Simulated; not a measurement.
# Te: which structure is lowest

2 trial structures of Te are relaxed, then compared.

Computed with an electronic-structure code (DFT PBE, scalar-relativistic, plane waves, PAW, unless a step's input says otherwise).

## 1. The starting structure

It takes space group Pmma (No. 51, orthorhombic). Conventional cell: a = 9.214 Å, b = 3.152 Å, c = 4.457 Å, α = 90.00°, β = 90.00°, γ = 90.00°. Around Te (site symmetry mm2) lie 6 Te at 3.14 to 3.27 Å. Te (site symmetry 2/m) is surrounded by 6 Te at 3.14 to 3.27 Å.

Structure file:

```
Te
1.0
     9.21402    0.00000    0.00000
     0.00000    3.15220    0.00000
     0.00000    0.00000    4.45664
Te
4
Direct
  0.75000 0.50000 0.52062
  0.25000 0.50000 0.47938
  0.00000 0.50000 0.00000
  0.50000 0.50000 0.00000
```

This is candidate A: structure listed in a database for this formula (Pmma, No. 51).

## 2. Quick check of gap, pressure and forces (candidate A)

Contents of input.yaml:

```yaml
crystal:
  lattice:
    - [9.21401589, 0.0, 0.0]
    - [0.0, 3.15220164, 0.0]
    - [0.0, 0.0, 4.4566412]
  atoms:
    - { symbol: Te, position: [0.75, 0.5, 0.5206231] }
    - { symbol: Te, position: [0.25, 0.5, 0.4793769] }
    - { symbol: Te, position: [0.0, 0.5, 0.0] }
    - { symbol: Te, position: [0.5, 0.5, 0.0] }
basis:
  ecutwfc: 420
kpoints:
  mp_grid: { grid: [2, 6, 4] }
hamiltonian:
  xc: pbe
scf:
  occupations: { method: gaussian, width: 0.1 }
  lower_state_search: "off"
output:
  forces: true
  stress: true
  eigenvalues: true
```

Command:

```sh
dft run input.yaml --threads 1 --pin off --max-ram 2560MiB --backend cpu --events-out ev --progress --plain --runs-dir out
```

The program printed, cut to the lines that bear on the results:

```text
[...]
SCF converged after 6 iterations
Free energy (F): -27919.448649 eV
[...]
E sigma→0 (E₀):  -27919.437163 eV
Entropy (-TS):   -0.022972 eV (-5.743 meV/atom)
Fermi energy:    9.547747 eV
[...]
--- Forces (eV/Å), atoms counted from 1 ---
  atom   1  Te    -0.00000000     0.00000000     0.18532608
  atom   2  Te     0.00000000    -0.00000000    -0.18532608
  atom   3  Te     0.00000000     0.00000000     0.00000000
  atom   4  Te     0.00000000    -0.00000000     0.00000000
[...]
--- Stress (GPa, compression-positive) ---
       -0.635111       0.000000       0.000000
        0.000000       3.581575       0.000000
        0.000000       0.000000      -0.347485
  P = ⅓ Tr σ = 0.8663 GPa (8.663 kbar)
--- Band table (eV; the first three rows and the last of 24) ---
[...]
```

Run time: 6.2 s. Hardware: 1 thread of Arm Neoverse V2, shared host; peak memory 0.38 GiB.

The probe gives pressure 0.9 GPa, largest force 0.19 eV/Å, gap on this mesh none (metal). By this gap the next run takes a mesh of 6×14×10.

## 3. Full relaxation (candidate A)

Changes to input.yaml since step 2:

```diff
@@ -13,3 +13,3 @@
 kpoints:
-  mp_grid: { grid: [2, 6, 4] }
+  mp_grid: { grid: [6, 14, 10] }
 hamiltonian:
@@ -18,3 +18,2 @@
   occupations: { method: gaussian, width: 0.1 }
-  lower_state_search: "off"
 output:
@@ -23 +22,10 @@
   eigenvalues: true
+  write_density: true
+  write_potential: true
+  elf: true
+  volumetric_format: npy
+relax:
+  adjacent_minimum: "off"
+  f_tol: 0.01
+  max_steps: 80
+  cell: { stress_tol: 0.05 }
```

Command:

```sh
dft run input.yaml --threads 1 --pin off --max-ram 2560MiB --backend cpu --events-out ev --progress --plain --runs-dir out
```

The program printed:

```text
Warning: RAYON_NUM_THREADS=1 ignored (pool sized by the plan → 1); use --threads N
Engine: dft, aarch64-unknown-linux-gnu
Pseudopotentials: kind: paw
Pseudopotential: Te, paw, valence charge 16, recommended cutoff 420 eV (normal), Te.paw
Functional definition: PBE
  parameter kappa = 0.804
  parameter beta = 0.06672455060314922
  exchange = pbe_x(kappa = kappa, mu = beta*pi^2/3)
  correlation = pbe_c(beta = beta)
Crystal: 4 atoms, lattice volume = 129.441 Å³
Basis set: ecut = 420 eV, 2535 PW (Γ), exchange–correlation on 128×48×60 points (8 copies of the dense FFT grid, shifted against one another)
Bands: 39, of which v1, the nominal top of the filled ones, is band 32 counted from 1 (31 counted from 0)
Symmetry: 8 space group operations
Space group: Pmma (ITA 51), of the structure as read, at distance tolerance 5.1e-5 Å
k-points: 192 of 840
Non-local potential: Te, projectors of the file, l = 0: 2, l = 1: 2, l = 2: 2, l = 3: 2
PAW form: soft (Blöchl's): semilocal exchange-correlation on the pseudo side does not see the compensation charge
PAW one-centre angular grid: Te, 590 points (default); XC on 64 Gauss nodes
Initial density: superposition of atomic densities (neutral atoms: chi_scale 0, normalization atom), corrected by the library's trained network
Initial wavefunctions: pseudopotential atomic-orbital guess
Functional: x = pbe(κ = 0.804, μ = 0.2195149727645171), c = pbe(β = 0.06672455060314922)
SCF iter   1: F=—  HF=-27919.659192 eV  |F-HF|=—  |Δ(HF+E_count)|=         —  Δρ=7.38e-4  dr2=8.05e-4  ethr=1.77e-3  ⟨swp⟩=7.8  Hψ=31745  notcnv=0  defer=9
preconditioner: auto → LDOS  [metal: Δε(μ)=0.021 eV  Ē_g=8.845 eV  σ=0.100 eV  W_gap=0.12  n_scr=26 (ndim 8)  ℏωp=16.0 eV  f_vac=0.021  D(μ)=2.15/eV (n_scr^D=10)  β→1.0]
SCF iter   2: F=—  HF=-27919.656747 eV  |F-HF|=—  |Δ(HF+E_count)|=   2.44e-3  Δρ=4.30e-4  dr2=1.89e-4  ethr=1.26e-6  ⟨swp⟩=3.0  Hψ=16957  notcnv=0  defer=15
SCF iter   3: F=—  HF=-27919.656576 eV  |F-HF|=—  |Δ(HF+E_count)|=   1.72e-4  Δρ=7.64e-5  dr2=7.85e-6  ethr=2.95e-7  ⟨swp⟩=2.0  Hψ=13311  notcnv=0  defer=15
SCF iter   4: F=—  HF=-27919.656550 eV  |F-HF|=—  |Δ(HF+E_count)|=   2.55e-5  Δρ=3.21e-5  dr2=1.56e-6  ethr=1.23e-8  ⟨swp⟩=2.0  Hψ=12557  notcnv=0  defer=15
SCF iter   5: F=—  HF=-27919.656549 eV  |F-HF|=—  |Δ(HF+E_count)|=   7.65e-7  Δρ=1.26e-5  dr2=1.52e-7  ethr=2.44e-9  ⟨swp⟩=2.0  Hψ=13177  notcnv=0  defer=15
SCF iter   6: F=-27919.656549 eV  HF=-27919.656549 eV  |F-HF|=7.49e-10  |Δ(HF+E_count)|=   1.19e-7  Δρ=1.34e-6  dr2=1.46e-9  ethr=1.56e-10  ⟨swp⟩=14.0  Hψ=56005  notcnv=0
SCF 1 converged in 6 iterations: F = -27919.656549 eV  dr2 = 1.46e-9
relax step   1: F+E_penalty+E_count = -27919.65654921 eV  Δ(F+E_penalty+E_count) = +0.000e0 eV  max|allowed force component| = 8.186e-3 eV/Å  Δτ_max = 0.0000 Å  P = +0.761 GPa  Ω = 129.441 Å³  (6 SCF iters, dr2 threshold 1.00e-7 eV, accepted)
Crystal: 4 atoms, lattice volume = 132.592 Å³
Basis set: ecut = 420 eV, 2607 PW (Γ), exchange–correlation on 128×48×60 points (8 copies of the dense FFT grid, shifted against one another)
Initial density: handed on by an earlier stage of this run
Initial wavefunctions: those handed on with the density
iter 1 solved again at ethr=1.09e-6 eV; its pass at ethr=3.10e-3 eV (dr2=6.99e-4 eV) is discarded
SCF iter   1: F=—  HF=-27919.663323 eV  |F-HF|=—  |Δ(HF+E_count)|=         —  Δρ=5.20e-4  dr2=5.55e-4  ethr=1.09e-6  ⟨swp⟩=2.9  Hψ=43622  notcnv=0
preconditioner: auto → LDOS  [metal: Δε(μ)=0.008 eV  Ē_g=8.745 eV  σ=0.100 eV  W_gap=0.05  n_scr=30 (ndim 8)  ℏωp=15.8 eV  f_vac=0.025  D(μ)=2.43/eV (n_scr^D=10)  β→1.0]
SCF iter   2: F=—  HF=-27919.663237 eV  |F-HF|=—  |Δ(HF+E_count)|=   8.65e-5  Δρ=1.52e-4  dr2=2.81e-5  ethr=8.67e-7  ⟨swp⟩=2.0  Hψ=9789  notcnv=0
SCF iter   3: F=—  HF=-27919.663204 eV  |F-HF|=—  |Δ(HF+E_count)|=   3.28e-5  Δρ=5.89e-5  dr2=5.69e-6  ethr=4.40e-8  ⟨swp⟩=2.0  Hψ=13641  notcnv=0
SCF iter   4: F=—  HF=-27919.663202 eV  |F-HF|=—  |Δ(HF+E_count)|=   2.31e-6  Δρ=2.19e-5  dr2=6.56e-7  ethr=8.89e-9  ⟨swp⟩=2.0  Hψ=13642  notcnv=0
SCF iter   5: F=-27919.663202 eV  HF=-27919.663202 eV  |F-HF|=2.11e-9  |Δ(HF+E_count)|=   2.38e-7  Δρ=3.45e-6  dr2=1.11e-8  ethr=6.25e-10  ⟨swp⟩=11.6  Hψ=54273  notcnv=0
SCF 2 converged in 5 iterations: F = -27919.663202 eV  dr2 = 1.11e-8
relax step   2: F+E_penalty+E_count = -27919.66320160 eV  Δ(F+E_penalty+E_count) = -6.652e-3 eV  max|allowed force component| = 4.531e-3 eV/Å  Δτ_max = 0.0024 Å  P = -0.476 GPa  Ω = 132.592 Å³  energy of the carried Pulay correction = -5.121e-4 eV  (5 SCF iters, dr2 threshold 4.00e-7 eV, accepted)
Crystal: 4 atoms, lattice volume = 131.518 Å³
Basis set: ecut = 420 eV, 2579 PW (Γ), exchange–correlation on 128×48×60 points (8 copies of the dense FFT grid, shifted against one another)
iter 1 solved again at ethr=3.15e-7 eV; its pass at ethr=3.10e-3 eV (dr2=2.02e-4 eV) is discarded
SCF iter   1: F=—  HF=-27919.665704 eV  |F-HF|=—  |Δ(HF+E_count)|=         —  Δρ=1.58e-4  dr2=4.82e-5  ethr=3.15e-7  ⟨swp⟩=3.0  Hψ=37336  notcnv=0
preconditioner: auto → LDOS  [metal: Δε(μ)=0.016 eV  Ē_g=8.777 eV  σ=0.100 eV  W_gap=0.09  n_scr=30 (ndim 8)  ℏωp=15.9 eV  f_vac=0.022  D(μ)=2.39/eV (n_scr^D=10)  β→1.0]
SCF iter   2: F=—  HF=-27919.665666 eV  |F-HF|=—  |Δ(HF+E_count)|=   3.74e-5  Δρ=4.66e-5  dr2=2.68e-6  ethr=7.53e-8  ⟨swp⟩=3.0  Hψ=13623  notcnv=0
SCF iter   3: F=—  HF=-27919.665667 eV  |F-HF|=—  |Δ(HF+E_count)|=   3.13e-7  Δρ=2.59e-5  dr2=1.05e-6  ethr=6.25e-10  ⟨swp⟩=13.1  Hψ=67677  notcnv=0
SCF iter   4: F=-27919.665666 eV  HF=-27919.665666 eV  |F-HF|=5.64e-8  |Δ(HF+E_count)|=   4.46e-7  Δρ=7.12e-6  dr2=7.27e-8  ethr=6.25e-10  ⟨swp⟩=7.7  Hψ=50693  notcnv=0
SCF 3 converged in 4 iterations: F = -27919.665666 eV  dr2 = 7.27e-8
relax step   3: F+E_penalty+E_count = -27919.66566616 eV  Δ(F+E_penalty+E_count) = -2.465e-3 eV  max|allowed force component| = 1.178e-2 eV/Å  Δτ_max = 0.0017 Å  P = -0.077 GPa  Ω = 131.518 Å³  energy of the carried Pulay correction = -3.393e-4 eV  (4 SCF iters, dr2 threshold 4.00e-7 eV, accepted)
[... from here on, the SCF cycles and remarks between the steps are left out ...]
relax step   4: F+E_penalty+E_count = -27919.66456974 eV  Δ(F+E_penalty+E_count) = +1.096e-3 eV  max|allowed force component| = 1.846e-3 eV/Å  Δτ_max = 0.0408 Å  P = +0.014 GPa  Ω = 130.979 Å³  energy of the carried Pulay correction = -2.520e-4 eV  (5 SCF iters, dr2 threshold 1.12e-7 eV, rejected (line search))
relax step   5: F+E_penalty+E_count = -27919.66741573 eV  Δ(F+E_penalty+E_count) = -1.750e-3 eV  max|allowed force component| = 6.525e-3 eV/Å  Δτ_max = 0.0185 Å  P = +0.004 GPa  Ω = 131.223 Å³  energy of the carried Pulay correction = -2.915e-4 eV  (7 SCF iters, accepted)
relax step   6: F+E_penalty+E_count = -27919.66748598 eV  Δ(F+E_penalty+E_count) = -7.024e-5 eV  max|allowed force component| = 6.059e-3 eV/Å  Δτ_max = 0.0051 Å  P = +0.001 GPa  Ω = 131.199 Å³  energy of the carried Pulay correction = -2.874e-4 eV  (5 SCF iters, dr2 threshold 8.40e-9 eV, accepted)
relax step   7: F+E_penalty+E_count = -27919.66752271 eV  Δ(F+E_penalty+E_count) = -3.673e-5 eV  max|allowed force component| = 6.220e-3 eV/Å  Δτ_max = 0.0015 Å  P = +0.001 GPa  Ω = 131.194 Å³  energy of the carried Pulay correction = -2.866e-4 eV  (5 SCF iters, accepted)
relax step   8: F+E_penalty+E_count = -27919.66778924 eV  Δ(F+E_penalty+E_count) = -2.665e-4 eV  max|allowed force component| = 6.156e-3 eV/Å  Δτ_max = 0.0202 Å  P = +0.006 GPa  Ω = 131.113 Å³  energy of the carried Pulay correction = -2.731e-4 eV  (7 SCF iters, accepted)
relax step   9: F+E_penalty+E_count = -27919.66781968 eV  Δ(F+E_penalty+E_count) = -3.045e-5 eV  max|allowed force component| = 5.854e-3 eV/Å  Δτ_max = 0.0610 Å  P = +0.001 GPa  Ω = 131.086 Å³  energy of the carried Pulay correction = -2.680e-4 eV  (7 SCF iters, accepted)
relax step  10: F+E_penalty+E_count = -27919.66800472 eV  Δ(F+E_penalty+E_count) = -1.850e-4 eV  max|allowed force component| = 2.318e-4 eV/Å  Δτ_max = 0.0201 Å  P = +0.004 GPa  Ω = 131.065 Å³  energy of the carried Pulay correction = -2.654e-4 eV  (5 SCF iters, dr2 threshold 4.51e-8 eV, accepted)
relax step  11: F+E_penalty+E_count = -27919.66810416 eV  Δ(F+E_penalty+E_count) = -9.943e-5 eV  max|allowed force component| = 1.098e-4 eV/Å  Δτ_max = 0.0011 Å  P = -0.005 GPa  Ω = 131.086 Å³  energy of the carried Pulay correction = -2.685e-4 eV  (4 SCF iters, dr2 threshold 3.16e-8 eV, accepted)
Basis set: ecut = 420 eV, 2555 PW (Γ), exchange–correlation on 128×48×64 points (8 copies of the dense FFT grid, shifted against one another)
Initial wavefunctions: pseudopotential atomic-orbital guess (no wavefunctions were taken with the density)
iter 1 solved again at ethr=1.13e-7 eV; its pass at ethr=3.10e-3 eV (dr2=7.25e-5 eV) is discarded
SCF iter   1: F=—  HF=-27919.667169 eV  |F-HF|=—  |Δ(HF+E_count)|=         —  Δρ=2.18e-4  dr2=1.40e-6  ethr=1.13e-7  ⟨swp⟩=3.6  Hψ=49594  notcnv=0
preconditioner: auto → LDOS  [metal: Δε(μ)=0.013 eV  Ē_g=8.781 eV  σ=0.100 eV  W_gap=0.07  n_scr=30 (ndim 8)  ℏωp=15.9 eV  f_vac=0.022  D(μ)=2.23/eV (n_scr^D=10)  β→1.0]
SCF iter   2: F=—  HF=-27919.668371 eV  |F-HF|=—  |Δ(HF+E_count)|=   1.20e-3  Δρ=5.88e-6  dr2=3.94e-8  ethr=2.18e-9  ⟨swp⟩=2.2  Hψ=13049  notcnv=0
SCF iter   3: F=—  HF=-27919.668371 eV  |F-HF|=—  |Δ(HF+E_count)|=   3.69e-8  Δρ=2.50e-6  dr2=1.05e-8  ethr=6.16e-11  ⟨swp⟩=2.0  Hψ=13648  notcnv=0
SCF iter   4: F=—  HF=-27919.668371 eV  |F-HF|=—  |Δ(HF+E_count)|=   1.76e-9  Δρ=8.94e-7  dr2=1.24e-9  ethr=1.64e-11  ⟨swp⟩=2.0  Hψ=13640  notcnv=0
SCF iter   5: F=—  HF=-27919.668371 eV  |F-HF|=—  |Δ(HF+E_count)|=  5.82e-11  Δρ=4.15e-7  dr2=1.88e-10  ethr=1.93e-12  ⟨swp⟩=2.0  Hψ=13659  notcnv=0
SCF iter   6: F=-27919.668371 eV  HF=-27919.668371 eV  |F-HF|=1.09e-11  |Δ(HF+E_count)|=  8.73e-11  Δρ=8.06e-8  dr2=7.31e-12  ethr=1.00e-12  ⟨swp⟩=8.6  Hψ=36940  notcnv=0
SCF 12 converged in 6 iterations: F = -27919.668371 eV  dr2 = 7.31e-12
relax step  12: F+E_penalty+E_count = -27919.66837095 eV  Δ(F+E_penalty+E_count) = -2.668e-4 eV  max|allowed force component| = 1.201e-4 eV/Å  Δτ_max = 0.0000 Å  P = -0.006 GPa  Ω = 131.086 Å³  stress off target by 8.40e-3 GPa  SCF on the basis re-selected at this cell (its energy is not comparable with the rows above)  (6 SCF iters)
basis re-selected at this cell: Δ(F+E_penalty+E_count) = -2.668e-4 eV, ΔP = -0.001 GPa vs the last step (what re-selecting the basis moved, of the pressure what is left beyond the Pulay correction that the steps carried, after the strain that the cell walked since its last selection, with what the two solves' SCF thresholds leave and, on support functions, any second-order correction that the steps lacked; it is no measure of the basis error at this ecutwfc). The dense FFT grid was sized anew with the basis: this SCF ran on 64×24×32 points, the steps before it on 64×24×30, so part of this shift can come from that change (see relax.cell in the input reference). This SCF's stress stands 8.40e-3 GPa from its target on what of the cell is left free (relax.cell.stress_tol is 5.00e-2 GPa) and its largest allowed force component is 1.20e-4 eV/Å (relax.f_tol is 1.00e-2 eV/Å): within both
SCF converged after 6 iterations
Free energy (F): -27919.668371 eV
Harris-Foulkes:  -27919.668371 eV  (|F-HF|=1.09e-11)
Internal energy: -27919.657199 eV  (E = F + TS)
E sigma→0 (E₀):  -27919.662785 eV
Entropy (-TS):   -0.011172 eV (-2.793 meV/atom)
Fermi energy:    9.344131 eV
--- Per-component energies (eV) ---
  E_band       = -1032.513778
  E_kinetic    = 718.969181
  E_local      = -4854.909664  (includes V_loc(G=0)·N_el)
  E_nonlocal   = -1242.263314
  E_hartree    = 3138.565634
  E_xc         = -495.966205
  E_vxc        = -414.759912  (∫ρ·V_xc dr)
  E_paw        = -18647.330685  (= ΣΔE_a)
  E_vpaw       = -1516.680529  (= ΣTr[D̂ρ^β])
  E_aug_tail   = -0.000728  (compensation charges beyond the density's cutoff)
  E_ewald      = -6536.721419
  E_smearing   = -0.011172  (= −TS)
  E_closure    = 0.000000  (closes the sum)
  Σ components = -27919.668371   (vs F -27919.668371, Δ=0.00e0)
--- Forces (eV/Å), atoms counted from 1 ---
  atom   1  Te    -0.00000000    -0.00000000    -0.00012015
  atom   2  Te     0.00000000     0.00000000     0.00012015
  atom   3  Te     0.00000000    -0.00000000     0.00000000
  atom   4  Te     0.00000000    -0.00000000     0.00000000
  max |Σ_I F_I| component: 4.07e-20 eV/Å
--- Stress (GPa, compression-positive) ---
       -0.008403      -0.000000      -0.000000
       -0.000000      -0.001296       0.000000
       -0.000000       0.000000      -0.007393
  P = ⅓ Tr σ = -0.0057 GPa (-0.057 kbar)
--- Band table (eV; the first three rows and the last of 192) ---
  k-point 0: bands = ["-28.0491", "-28.0471", "-28.0312", "-28.0312", "-28.0241", "-28.0158", "-28.0077", "-28.0077", "-28.0056", "-28.0052", "-28.0041", "-28.0041", "-27.9989", "-27.9989", "-27.9983", "-27.9983", "-27.9922", "-27.9919", "-27.9915", "-27.9584", "-4.2600", "-2.8796", "-2.8796", "-0.7824", "4.9367", "4.9668", "6.8397", "6.8397", "6.9743", "6.9743", "10.4616", "10.5281", "10.5428", "11.5307", "11.6478", "11.6478", "13.1277", "15.4525", "15.4897"]
  k-point 1: bands = ["-28.0469", "-28.0463", "-28.0333", "-28.0333", "-28.0233", "-28.0165", "-28.0076", "-28.0076", "-28.0053", "-28.0048", "-28.0021", "-28.0021", "-28.0011", "-28.0011", "-27.9961", "-27.9961", "-27.9929", "-27.9922", "-27.9919", "-27.9606", "-4.2009", "-2.8505", "-2.8505", "-0.9188", "5.0143", "5.0629", "5.7725", "5.7725", "8.1488", "8.1488", "10.1907", "10.1975", "10.5148", "11.6635", "11.6635", "11.7819", "13.0470", "15.5632", "15.9645"]
  k-point 2: bands = ["-28.0440", "-28.0406", "-28.0376", "-28.0376", "-28.0209", "-28.0187", "-28.0075", "-28.0075", "-28.0043", "-28.0039", "-28.0033", "-28.0033", "-27.9978", "-27.9978", "-27.9951", "-27.9939", "-27.9939", "-27.9932", "-27.9929", "-27.9672", "-4.0253", "-2.7714", "-2.7714", "-1.2854", "4.8028", "4.8028", "5.2461", "5.3345", "9.3958", "9.4227", "9.4228", "9.4411", "10.6718", "11.7056", "11.7056", "12.5066", "12.8181", "15.7671", "16.8498"]
  k-point 191: bands = ["-28.0204", "-28.0204", "-28.0203", "-28.0203", "-28.0117", "-28.0117", "-28.0115", "-28.0115", "-28.0075", "-28.0075", "-28.0074", "-28.0074", "-28.0061", "-28.0061", "-28.0061", "-28.0061", "-27.9648", "-27.9648", "-27.9647", "-27.9647", "-1.0056", "-1.0056", "-1.0037", "-1.0037", "4.8287", "4.8287", "4.8301", "4.8301", "5.9288", "5.9288", "5.9301", "5.9301", "11.4602", "11.4602", "11.4620", "11.4620", "12.4583", "12.4583", "12.4585"]
--- Relaxed structure (11 steps of the walk, 10 accepted, 1 SCFs on fresh bases) ---
  F+E_penalty+E_count = -27919.66837095 eV   max|allowed force component| = 1.201e-4 eV/Å   (the final SCF, on the basis selected at the relaxed cell)
  cell:  # Å, volume = 131.0860 Å³
    - [9.056230861084527, -3.288863151526565e-32, 7.366907177088048e-33]
    - [-1.1131507823117955e-32, 3.2069306331356677, -1.3921592779123345e-32]
    - [3.563230456072753e-33, -1.9682606328782826e-32, 4.513559566662632]
  atoms:
    - { symbol: Te, position: [0.7499999999999999, 0.49999999999999994, 0.5001244238251448] }
    - { symbol: Te, position: [0.24999999999999997, 0.49999999999999994, 0.4998755761748551] }
    - { symbol: Te, position: [1.4370246943064726e-35, 0.49999999999999994, 1.2163893432631573e-20] }
    - { symbol: Te, position: [0.49999999999999994, 0.49999999999999994, 1.2163893432631552e-20] }
```

Wall time 11 min (1 thread of Arm Neoverse V2, shared host); peak memory 0.86 GiB.

The steps of the relaxation:

```
step  E - E(step 1) (eV/cell)  largest force component (eV/Å)  pressure (GPa)  volume (Å³)
   1                   0.0000                          0.0082            0.76       129.44
   2                  -0.0067                          0.0045           -0.48       132.59
   3                  -0.0091                          0.0118           -0.08       131.52
   4                  -0.0080                          0.0018            0.01       130.98
   5                  -0.0109                          0.0065            0.00       131.22
   6                  -0.0109                          0.0061            0.00       131.20
   7                  -0.0110                          0.0062            0.00       131.19
   8                  -0.0112                          0.0062            0.01       131.11
   9                  -0.0113                          0.0059            0.00       131.09
  10                  -0.0115                          0.0002            0.00       131.07
  11                  -0.0116                          0.0001            0.00       131.09
  12                  -0.0118                          0.0001           -0.01       131.09
```

Step 1 is the start. Step 12 repeats the geometry before it on a plane-wave basis chosen anew for that cell, so its energy need not be comparable with the rows above. Step 4 was tried and not accepted.

|  | before | after | change |
| --- | --- | --- | --- |
| a (Å) | 9.214 | 9.056 | -1.7 % |
| b (Å) | 3.152 | 3.207 | +1.7 % |
| c (Å) | 4.457 | 4.514 | +1.3 % |
| volume (Å³/atom) | 32.36 | 32.77 | +1.3 % |
| shortest distance (Å) | 3.142 | 3.196 | +1.7 % |
| space group (0.01 Å) | Pmma | Cmmm | changed |

Forces and stress were held to the start's 8 operations: a distortion of lower symmetry was not tested.

Density in a lattice plane of the grid's cell (edges 9.06 and 4.51 Å, at 0.500 of the third edge), which holds Te.

Values in e/Å³, 6 rows by 12 columns:
```
 1.71  0.51  0.17  0.15  0.17  0.51  1.71  0.51  0.17  0.15  0.17  0.51
 0.15  0.17  0.51  1.70  0.51  0.17  0.15  0.17  0.51  1.71  0.51  0.17
 0.05  0.15  1.68 15.76  1.68  0.15  0.05  0.15  1.68 15.76  1.68  0.15
 0.15  0.17  0.51  1.71  0.51  0.17  0.15  0.17  0.51  1.70  0.51  0.17
 1.71  0.51  0.17  0.15  0.17  0.51  1.71  0.51  0.17  0.15  0.17  0.51
16.95  1.69  0.15  0.05  0.15  1.69 16.95  1.69  0.15  0.05  0.15  1.69
```
Columns run along the first of these edges and rows up along the second, over one cell in 12 and 6 even steps from the bottom left corner. Atoms in the plane (fractional): Te at (0.75, 0.50), Te at (0.25, 0.50), Te at (0.00, 0.00), Te at (0.50, 0.00).

ELF in the same plane.

Ten even steps from ' ' (0.04) to '@' (0.57):
```
..--%%@@**::::::**@@%%--..--%%@@**::::::**@@%%--
%%@@@@%%##%%@@%%##%%@@@@%%@@@@%%##%%@@%%##%%@@@@
@@%%##%%@@@@%%@@@@%%##%%@@%%##%%@@@@%%@@@@%%##%%
::::**@@%%--..--%%@@**::::::**@@%%--..--%%@@**::
  ..##@@**  ..  **@@##..  ..##@@**  ..  **@@##..
::::**@@%%--..--%%@@**::::::**@@%%--..--%%@@**::
@@%%##%%@@@@%%@@@@%%##%%@@%%##%%@@@@%%@@@@%%##%%
%%@@@@%%##%%@@%%##%%@@@@%%@@@@%%##%%@@%%##%%@@@@
..--%%@@**::::::**@@%%--..--%%@@**::::::**@@%%--
--  ##@@##..  ..##@@##  --  ##@@##..  ..##@@##  
```
Columns run along the first of these edges and rows up along the second, over one cell in 24 and 10 even steps from the bottom left corner. Atoms in the plane (fractional): Te at (0.75, 0.50), Te at (0.25, 0.50), Te at (0.00, 0.00), Te at (0.50, 0.00).

Both are smooth fields of the valence electrons: close to the nuclei they are not physical.

The highest ELF values outside the cores: 0.61 on the Te–Te line, 1.2 Å from Te; 0.58 beside Te, off the lines to its neighbours, 1.3 Å from Te.

[end of part 1 of 2]
